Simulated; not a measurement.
# NiO2: scans of the energy surface, part 2 of 3

Aim: for NiO2, break the symmetry and see whether a relaxation comes back.

DFT PBEsol, scalar-relativistic, plane waves, PAW. Earlier steps stand in the parts before.

## Step 5: Relaxing from there

Input file input.yaml:

```yaml
crystal:
  lattice:
    - [0.0, 3.9304490342, 3.9304490342]
    - [3.9304490342, 0.0, 3.9304490342]
    - [3.9304490342, 3.9304490342, 0.0]
  atoms:
    - { symbol: Ni, position: [0.6235463931, 0.619147061, 0.6249138882] }
    - { symbol: Ni, position: [0.6235463931, 0.619147061, 0.1249138882] }
    - { symbol: Ni, position: [0.6235463931, 0.119147061, 0.6249138882] }
    - { symbol: Ni, position: [0.1235463931, 0.619147061, 0.6249138882] }
    - { symbol: O, position: [0.4160265568, 0.8549870065, 0.8607538337] }
    - { symbol: O, position: [0.8593863385, 0.8549870065, 0.8607538337] }
    - { symbol: O, position: [0.8310662294, 0.3833071156, 0.3890739428] }
    - { symbol: O, position: [0.3877064477, 0.3833071156, 0.8324337245] }
    - { symbol: O, position: [0.3877064477, 0.3833071156, 0.3890739428] }
    - { symbol: O, position: [0.3877064477, 0.8266668973, 0.3890739428] }
    - { symbol: O, position: [0.8768296215, 0.9252222741, 0.4184273932] }
    - { symbol: O, position: [0.8593863385, 0.4116272248, 0.8607538337] }
basis:
  ecutwfc: 420
kpoints:
  mp_grid: { grid: [6, 6, 6] }
hamiltonian:
  xc: pbesol
scf:
  occupations: { method: gaussian, width: 0.05 }
output:
  forces: true
  stress: true
  eigenvalues: true
  write_density: true
  write_potential: true
  elf: true
  volumetric_format: npy
relax:
  adjacent_minimum: "off"
  f_tol: 0.01
  max_steps: 80
  cell: { stress_tol: 0.1 }
```

Launch:

```bash
> dft run input.yaml --threads 2 --pin off --max-ram 5120MiB --backend cpu --events-out ev --progress --plain --runs-dir out
```

Output:

```text
Warning: RAYON_NUM_THREADS=2 ignored (pool sized by the plan → 2); use --threads N
Engine: dft, aarch64-unknown-linux-gnu
Pseudopotentials: kind: paw
Pseudopotential: Ni, paw, valence charge 18, recommended cutoff 420 eV (normal), Ni.paw
Pseudopotential: O, paw, valence charge 6, recommended cutoff 420 eV (normal), O.paw
Functional definition: PBEsol
  exchange = pbesol_x
  correlation = pbesol_c
Crystal: 12 atoms, lattice volume = 121.439 Å³
Basis set: ecut = 420 eV, 2421 PW (Γ), exchange–correlation on 80×80×80 points (8 copies of the dense FFT grid, shifted against one another)
Bands: 72, of which v1, the nominal top of the filled ones, is band 60 counted from 1 (59 counted from 0)
Symmetry: 1 space group operations
Space group: P1 (ITA 1), of the structure as read, at distance tolerance 5.0e-5 Å
k-points: 112 of 216 (time reversal used)
Non-local potential: Ni, projectors of the file, l = 0: 3, l = 1: 2, l = 2: 3, l = 3: 1
Non-local potential: O, projectors of the file, l = 0: 2, l = 1: 2, l = 2: 1
PAW form: soft (Blöchl's): semilocal exchange-correlation on the pseudo side does not see the compensation charge
PAW frozen core: Ni, regenerated for the run's functional, and the local potential with it (the file was generated under x = pbe(κ = 0.804, μ = 0.2195149727645171), c = pbe(β = 0.06672455060314922))
PAW frozen core: O, regenerated for the run's functional, and the local potential with it (the file was generated under x = pbe(κ = 0.804, μ = 0.2195149727645171), c = pbe(β = 0.06672455060314922))
PAW one-centre angular grid: Ni, 590 points (default); XC on 64 Gauss nodes
PAW one-centre angular grid: O, 110 points (default); XC on 64 Gauss nodes
Initial density: superposition of atomic densities (neutral atoms: chi_scale 0, normalization atom), corrected by the library's trained network
Initial wavefunctions: pseudopotential atomic-orbital guess
Functional: x = pbesol(κ = 0.804, μ = 0.12345679012345678), c = pbesol(β = 0.046)
SCF iter   1: F=—  HF=-27693.978362 eV  |F-HF|=—  |Δ(HF+E_count)|=         —  Δρ=1.87e-2  dr2=2.86e-1  ethr=1.77e-3  ⟨swp⟩=6.8  Hψ=31857  notcnv=0  defer=3
preconditioner: auto → Resta (q_TF=auto, 2.723 Å⁻¹)  ε∞=9.8  [insulator: Δε(μ)=0.569 eV  Ē_g=10.635 eV  σ=0.050 eV  W_gap=1.00  n_scr=50 (ndim 8)  ℏωp=31.6 eV  f_vac=0.186  D(μ)=0.00/eV (n_scr^D=0)  ε∞_Penn≈9.8]
SCF iter   2: F=—  HF=-27693.924892 eV  |F-HF|=—  |Δ(HF+E_count)|=   5.35e-2  Δρ=1.42e-2  dr2=1.99e-1  ethr=2.38e-4  ⟨swp⟩=2.6  Hψ=14896  notcnv=0  defer=448
SCF iter   3: F=—  HF=-27693.921363 eV  |F-HF|=—  |Δ(HF+E_count)|=   3.53e-3  Δρ=1.40e-2  dr2=2.02e-1  ethr=1.65e-4  ⟨swp⟩=2.9  Hψ=11876  notcnv=0  defer=448
SCF iter   4: F=—  HF=-27693.905812 eV  |F-HF|=—  |Δ(HF+E_count)|=   1.56e-2  Δρ=3.76e-3  dr2=1.92e-2  ethr=1.65e-4  ⟨swp⟩=2.0  Hψ=8733  notcnv=0  defer=448
SCF iter   5: F=—  HF=-27693.903979 eV  |F-HF|=—  |Δ(HF+E_count)|=   1.83e-3  Δρ=1.40e-3  dr2=2.10e-3  ethr=1.60e-5  ⟨swp⟩=1.9  Hψ=8199  notcnv=0  defer=448
SCF iter   6: F=—  HF=-27693.904124 eV  |F-HF|=—  |Δ(HF+E_count)|=   1.45e-4  Δρ=1.96e-3  dr2=3.75e-3  ethr=1.75e-6  ⟨swp⟩=2.1  Hψ=13713  notcnv=0  defer=448
SCF iter   7: F=—  HF=-27693.903816 eV  |F-HF|=—  |Δ(HF+E_count)|=   3.08e-4  Δρ=5.25e-4  dr2=3.01e-4  ethr=1.75e-6  ⟨swp⟩=2.3  Hψ=10332  notcnv=0  defer=448
SCF iter   8: F=—  HF=-27693.903861 eV  |F-HF|=—  |Δ(HF+E_count)|=   4.50e-5  Δρ=3.45e-4  dr2=1.79e-4  ethr=2.51e-7  ⟨swp⟩=2.6  Hψ=11838  notcnv=0  defer=448
SCF iter   9: F=—  HF=-27693.903889 eV  |F-HF|=—  |Δ(HF+E_count)|=   2.76e-5  Δρ=2.18e-4  dr2=5.84e-5  ethr=1.49e-7  ⟨swp⟩=2.2  Hψ=12567  notcnv=0  defer=448
SCF iter  10: F=—  HF=-27693.903895 eV  |F-HF|=—  |Δ(HF+E_count)|=   6.20e-6  Δρ=1.69e-4  dr2=2.96e-5  ethr=4.87e-8  ⟨swp⟩=2.4  Hψ=11897  notcnv=0  defer=448
SCF iter  11: F=—  HF=-27693.903894 eV  |F-HF|=—  |Δ(HF+E_count)|=   3.33e-7  Δρ=7.24e-5  dr2=6.44e-6  ethr=2.46e-8  ⟨swp⟩=1.0  Hψ=7646  notcnv=0  defer=448
SCF iter  12: F=—  HF=-27693.903899 eV  |F-HF|=—  |Δ(HF+E_count)|=   4.21e-6  Δρ=5.44e-5  dr2=3.64e-6  ethr=5.37e-9  ⟨swp⟩=2.0  Hψ=11647  notcnv=0  defer=448
SCF iter  13: F=—  HF=-27693.903900 eV  |F-HF|=—  |Δ(HF+E_count)|=   1.33e-6  Δρ=5.35e-5  dr2=3.37e-6  ethr=3.04e-9  ⟨swp⟩=2.0  Hψ=11544  notcnv=0  defer=448
SCF iter  14: F=—  HF=-27693.903900 eV  |F-HF|=—  |Δ(HF+E_count)|=   4.88e-8  Δρ=2.44e-5  dr2=6.11e-7  ethr=2.81e-9  ⟨swp⟩=2.0  Hψ=10492  notcnv=0  defer=448
SCF iter  15: F=—  HF=-27693.903900 eV  |F-HF|=—  |Δ(HF+E_count)|=   6.80e-8  Δρ=1.85e-5  dr2=3.90e-7  ethr=5.09e-10  ⟨swp⟩=2.2  Hψ=9863  notcnv=0  defer=448
SCF iter  16: F=-27693.903900 eV  HF=-27693.903900 eV  |F-HF|=7.93e-9  |Δ(HF+E_count)|=   8.47e-9  Δρ=9.45e-6  dr2=8.92e-8  ethr=8.33e-11  ⟨swp⟩=15.4  Hψ=60614  notcnv=0
SCF 1 converged in 16 iterations: F = -27693.903900 eV  dr2 = 8.92e-8
relax step   1: F+E_penalty+E_count = -27693.90390004 eV  Δ(F+E_penalty+E_count) = +0.000e0 eV  max|allowed force component| = 7.099e0 eV/Å  Δτ_max = 0.0000 Å  P = +4.706 GPa  Ω = 121.439 Å³  (16 SCF iters, dr2 threshold 1.00e-7 eV, accepted)
[... 19 lines left out ...]
relax step   2: F+E_penalty+E_count = -27694.66449328 eV  Δ(F+E_penalty+E_count) = -7.606e-1 eV  max|allowed force component| = 4.025e0 eV/Å  Δτ_max = 0.1437 Å  P = +1.528 GPa  Ω = 121.989 Å³  energy of the carried Pulay correction = -3.303e-3 eV  (13 SCF iters, dr2 threshold 1.20e-6 eV, accepted)
[... 19 lines left out ...]
relax step   3: F+E_penalty+E_count = -27695.21023311 eV  Δ(F+E_penalty+E_count) = -5.457e-1 eV  max|allowed force component| = 1.226e0 eV/Å  Δτ_max = 0.1939 Å  P = +0.502 GPa  Ω = 121.524 Å³  energy of the carried Pulay correction = -5.122e-4 eV  (14 SCF iters, dr2 threshold 1.20e-6 eV, accepted)
[... 14 lines left out ...]
relax step   4: F+E_penalty+E_count = -27695.27303022 eV  Δ(F+E_penalty+E_count) = -6.280e-2 eV  max|allowed force component| = 2.074e-2 eV/Å  Δτ_max = 0.0807 Å  P = +0.034 GPa  Ω = 121.419 Å³  energy of the carried Pulay correction = +1.154e-4 eV  (10 SCF iters, dr2 threshold 1.20e-6 eV, accepted)
[... 14 lines left out ...]
relax step   5: F+E_penalty+E_count = -27695.27339783 eV  Δ(F+E_penalty+E_count) = -3.676e-4 eV  max|allowed force component| = 2.510e-4 eV/Å  Δτ_max = 0.0028 Å  P = +0.020 GPa  Ω = 121.378 Å³  energy of the carried Pulay correction = +3.654e-4 eV  (10 SCF iters, dr2 threshold 2.69e-8 eV, accepted)
[... 13 lines left out ...]
relax step   6: F+E_penalty+E_count = -27695.27289639 eV  Δ(F+E_penalty+E_count) = +5.014e-4 eV  max|allowed force component| = 2.736e-4 eV/Å  Δτ_max = 0.0000 Å  P = +0.031 GPa  Ω = 121.378 Å³  stress off target by 3.29e-2 GPa  SCF on the basis re-selected at this cell (its energy is not comparable with the rows above)  (8 SCF iters)
basis re-selected at this cell: Δ(F+E_penalty+E_count) = +5.014e-4 eV, ΔP = +0.011 GPa vs the last step (what re-selecting the basis moved, of the pressure what is left beyond the Pulay correction that the steps carried, after the strain that the cell walked since its last selection, with what the two solves' SCF thresholds leave and, on support functions, any second-order correction that the steps lacked; it is no measure of the basis error at this ecutwfc). This SCF's stress stands 3.29e-2 GPa from its target on what of the cell is left free (relax.cell.stress_tol is 1.00e-1 GPa) and its largest allowed force component is 2.74e-4 eV/Å (relax.f_tol is 1.00e-2 eV/Å): within both
SCF converged after 8 iterations
Free energy (F): -27695.272896 eV
Harris-Foulkes:  -27695.272896 eV  (|F-HF|=2.55e-11)
Internal energy: -27695.272896 eV  (E = F + TS)
E sigma→0 (E₀):  -27695.272896 eV
Fermi energy:    8.041681 eV
--- Per-component energies (eV) ---
  E_band       = -1967.728375
  E_kinetic    = 2495.440909
  E_local      = -23860.646264  (includes V_loc(G=0)·N_el)
  E_nonlocal   = 2893.871401
  E_hartree    = 9987.835088
  E_xc         = -916.097887
  E_vxc        = -1179.010811  (∫ρ·V_xc dr)
  E_paw        = -7550.547183  (= ΣΔE_a)
  E_vpaw       = -2293.072443  (= ΣTr[D̂ρ^β])
  E_aug_tail   = 0.019193  (compensation charges beyond the density's cutoff)
  E_ewald      = -10746.219612
  E_core_change = 1.071459  (= ΣΔE_core)
  E_smearing   = -0.000000  (= −TS)
  E_closure    = -0.000000  (closes the sum)
  Σ components = -27695.272896   (vs F -27695.272896, Δ=0.00e0)
--- Forces (eV/Å), atoms counted from 1 ---
  atom   1  Ni    -0.00005684     0.00020443    -0.00006440
  atom   2  Ni     0.00007898     0.00000775     0.00010915
  atom   3  Ni     0.00004441    -0.00027336     0.00013054
  atom   4  Ni     0.00015667    -0.00008046     0.00015917
  atom   5  O     -0.00005548     0.00005934    -0.00013213
  atom   6  O      0.00001037    -0.00022846    -0.00000188
  atom   7  O     -0.00012529    -0.00019493    -0.00016508
  atom   8  O      0.00003718    -0.00001602    -0.00018842
  atom   9  O      0.00002678     0.00007922     0.00004565
  atom  10  O      0.00015232     0.00013133     0.00011452
  atom  11  O     -0.00015175     0.00018292     0.00011297
  atom  12  O     -0.00011443     0.00013117    -0.00011867
  max |Σ_I F_I| component: 2.94e-6 eV/Å
--- Stress (GPa, compression-positive) ---
        0.030803      -0.000002      -0.000617
       -0.000002       0.032915       0.000122
       -0.000617       0.000122       0.030045
  P = ⅓ Tr σ = 0.0313 GPa (0.313 kbar)
--- Band table (eV; the first three rows and the last of 112) ---
  k-point 0: bands = ["-96.2458", "-96.2405", "-96.2405", "-96.2405", "-56.9675", "-56.9134", "-56.9134", "-56.9134", "-56.6686", "-56.6685", "-56.6680", "-56.6680", "-56.6680", "-56.6497", "-56.6497", "-56.6496", "-12.1115", "-10.4663", "-9.9307", "-9.9307", "-9.9307", "-9.7181", "-9.7180", "-9.7180", "0.8162", "1.0184", "1.0184", "1.0184", "1.9265", "1.9266", "2.4491", "2.4492", "2.7654", "2.7656", "2.7657", "3.1158", "4.1198", "4.1198", "4.1199", "5.1778", "5.1779", "5.1780", "5.2322", "5.2323", "5.3945", "5.3945", "5.3946", "5.8902", "5.8902", "5.8902", "6.1002", "6.1002", "6.1002", "6.7189", "6.7189", "6.7191", "6.9302", "6.9302", "6.9302", "7.1230", "9.4964", "9.4964", "9.4965", "9.9083", "9.9083", "9.9083", "9.9974", "9.9974", "15.4612", "18.9022", "18.9023", "18.9030"]
[... 3 lines left out ...]
--- Relaxed structure (5 steps of the walk, 5 accepted, 1 SCFs on fresh bases) ---
  F+E_penalty+E_count = -27695.27289639 eV   max|allowed force component| = 2.736e-4 eV/Å   (the final SCF, on the basis selected at the relaxed cell)
  cell:  # Å, volume = 121.3778 Å³
    - [1.3054808396416108e-5, 3.9296329449466127, 3.9298757267883553]
    - [3.9298682889772314, -1.058877384529599e-5, 3.929899370370597]
    - [3.9298515966623637, 3.929639896213987, 6.1035410222727455e-6]
  atoms:
    - { symbol: Ni, position: [0.6249959226760164, 0.6250061480667991, 0.6249973917551] }
    - { symbol: Ni, position: [0.6250006629210632, 0.6249967995932282, 0.1250004328350076] }
    - { symbol: Ni, position: [0.6250035488673653, 0.12499838451623546, 0.625003504605472] }
    - { symbol: Ni, position: [0.12500016018631954, 0.6249962808041276, 0.6249994750510441] }
    - { symbol: O, position: [0.4173950060336087, 0.8608806383906198, 0.8608543388600368] }
    - { symbol: O, position: [0.8608786419172096, 0.860847173539674, 0.8608799386343168] }
    - { symbol: O, position: [0.8326064176690569, 0.3891259127649799, 0.38914759710066193] }
    - { symbol: O, position: [0.3891476580753331, 0.3891290377457009, 0.8326022970641118] }
    - { symbol: O, position: [0.3891287659200024, 0.38914091421365105, 0.38912493014154415] }
    - { symbol: O, position: [0.38912055555926034, 0.8326017169133912, 0.3891231095391343] }
    - { symbol: O, position: [0.8608500401412201, 0.8608772689425487, 0.4173966890637063] }
    - { symbol: O, position: [0.8608726202335444, 0.41739972450904517, 0.8608702953498659] }
```

Run time: 8 min. Hardware: 2 threads of Arm Neoverse V2, shared host; peak memory 0.92 GiB.

Relaxation path:

```csv
step,energy from step 1 (eV/cell),largest force component (eV/Å),pressure (GPa),volume (Å³)
1,0.0000,7.0985,4.71,121.44
2,-0.7606,4.0255,1.53,121.99
3,-1.3063,1.2264,0.50,121.52
4,-1.3691,0.0207,0.03,121.42
5,-1.3695,0.0003,0.02,121.38
6,-1.3690,0.0003,0.03,121.38
```

Step 1 is the start. Step 6 repeats the geometry before it on a plane-wave basis chosen anew for that cell, so its energy need not be comparable with the rows above.

|  | before | after | change |
| --- | --- | --- | --- |
| a (Å) | 5.558 | 5.558 | 0.0 % |
| b (Å) | 5.558 | 5.558 | 0.0 % |
| c (Å) | 5.558 | 5.557 | 0.0 % |
| volume (Å³/atom) | 10.12 | 10.11 | -0.1 % |
| shortest distance (Å) | 1.602 | 1.860 | +16.2 % |
| space group (0.01 Å) | P1 | Fd-3m | changed |

Density in a lattice plane of the grid's cell (edges 5.56 and 5.56 Å, at 0.389 of the third edge), which holds O.

Ten even steps from ' ' (0.02 e/Å³) to '@' (7.20 e/Å³):
```
            ..::--::..              ::==++==::  
            ..==####==::            ::++%%%%++::
..          ..==##@@%%++..          ..--##@@%%==
::            ::++%%%%**--..          ..--++**==
..              ::--++++--..            ....::::
                  ..::::....                    
                                                
                                                
              ....                ......        
            ..::--::..          ..::----::..    
            ..==**##++::        ..::++##**==..  
            ..--##@@%%++::        ::++%%@@%%==..
              ..++%%@@**--..      ..::**%%%%++::
                ..--++==::..        ..::==++==::
                    ......              ........
                                                
                                                
                                                
                                                
                                    ..::....    
```
Columns run along the first of these edges and rows up along the second, over one cell in 24 and 20 even steps from the bottom left corner. Atoms in the plane (fractional): O at (0.83, 0.39), O at (0.39, 0.83), O at (0.39, 0.39).

ELF in the same plane.

Ten even steps from '0' (0.01) to '9' (0.88):
```
410147999997300147998887
731027998899730037986688
952014887568962014897579
973112588547973112589889
873111258878874111147899
642111124678863111113567
321011111234532111111123
000012232111111122321100
000024676531101246775310
000147898875211368889862
300047997678521268767897
730027997447851148854799
961004899757873126875799
973001589998974113688899
974000158999874111258999
652000002567642111113567
210000000012211011111112
000001210000000011221100
000025675310000124665320
000147999862000147899863
```
Columns run along the first of these edges and rows up along the second, over one cell in 24 and 20 even steps from the bottom left corner. Atoms in the plane (fractional): O at (0.83, 0.39), O at (0.39, 0.83), O at (0.39, 0.39).

Both are smooth fields of the valence electrons: close to the nuclei they are not physical.

Outside the cores ELF peaks at 0.89 beside O, off the lines to its neighbours, 0.6 Å from O; 0.84 on the O–Ni line, 0.6 Å from O.

## Step 6: The disturbance

All atoms moved at random, sigma 0.1 Å a component, cell strained at random, sigma 0.06. Displacements in the unstrained cell, with the mean shift removed:

```tsv
atom	ux (Å)	uy (Å)	uz (Å)
Ni1	-0.108	-0.116	0.092
Ni2	-0.101	0.006	0.148
Ni3	-0.015	0.010	0.000
Ni4	0.025	0.046	-0.006
O5	-0.027	0.239	-0.085
O6	0.107	0.029	-0.104
O7	-0.040	-0.137	-0.080
O8	-0.105	-0.023	0.104
O9	-0.090	0.020	0.078
O10	0.088	-0.038	-0.007
O11	0.194	-0.038	-0.102
O12	0.072	0.001	-0.038
```

Strain (xx, yy, zz, yz, xz, xy; engineering shear): (0.0718, -0.0305, -0.0600, -0.0205, 0.0701, 0.1667).

## Step 7: Single point of the disturbed structure

Input file input.yaml:

```yaml
crystal:
  lattice:
    - [0.4653332787, 3.7703227044, 3.6541209353]
    - [4.3505507475, 0.2873007376, 3.8321534765]
    - [4.5404718428, 4.1382763409, 0.0973796422]
  atoms:
    - { symbol: Ni, position: [0.6357492499, 0.637778814, 0.5848589428] }
    - { symbol: Ni, position: [0.6573114997, 0.630237698, 0.0941756118] }
    - { symbol: Ni, position: [0.6280811325, 0.1218744321, 0.6244080522] }
    - { symbol: Ni, position: [0.1269691747, 0.6214752977, 0.6347862161] }
    - { symbol: O, position: [0.4404549198, 0.8163028357, 0.8986158946] }
    - { symbol: O, position: [0.8378223905, 0.8575202479, 0.8912617103] }
    - { symbol: O, position: [0.8099322049, 0.3913861579, 0.3768080242] }
    - { symbol: O, position: [0.4128418041, 0.3918924458, 0.8030833804] }
    - { symbol: O, position: [0.4132008903, 0.3849751257, 0.3703332321] }
    - { symbol: O, position: [0.3722271588, 0.8476416934, 0.3963569906] }
    - { symbol: O, position: [0.8184357435, 0.8772703475, 0.4502812429] }
    - { symbol: O, position: [0.8469738312, 0.4216449044, 0.8750307021] }
basis:
  ecutwfc: 420
kpoints:
  mp_grid: { grid: [6, 6, 6] }
hamiltonian:
  xc: pbesol
scf:
  occupations: { method: gaussian, width: 0.05 }
output:
  forces: true
  stress: true
  eigenvalues: true
```

Launch:

```bash
> dft run input.yaml --threads 2 --pin off --max-ram 5120MiB --backend cpu --events-out ev --progress --plain --runs-dir out
```

Output, shortened:

```text
Warning: RAYON_NUM_THREADS=2 ignored (pool sized by the plan → 2); use --threads N
[...]
[... 4 set-up lines as earlier in the session ...]
[...]
Crystal: 12 atoms, lattice volume = 117.660 Å³
[...]
  atom   5  O      0.68752237    -7.88932101    -0.49955291
  atom   6  O     -1.00754083     0.19338661    10.58200075
  atom   7  O      0.09912160     3.91424483     4.28960782
  atom   8  O     -0.42890689     1.88709255    -1.97599858
[...]
--- Stress (GPa, compression-positive) ---
        3.117316      -9.102288      -2.413938
       -9.102287      38.708019       0.752132
       -2.413929       0.752138      55.930085
  P = ⅓ Tr σ = 32.5851 GPa (325.851 kbar)
--- Band table (eV; the first three rows and the last of 112) ---
[...]
```

Run time: 52 s. Hardware: 2 threads of Arm Neoverse V2, shared host; peak memory 0.86 GiB.

(Continued in part 3 of 3.)
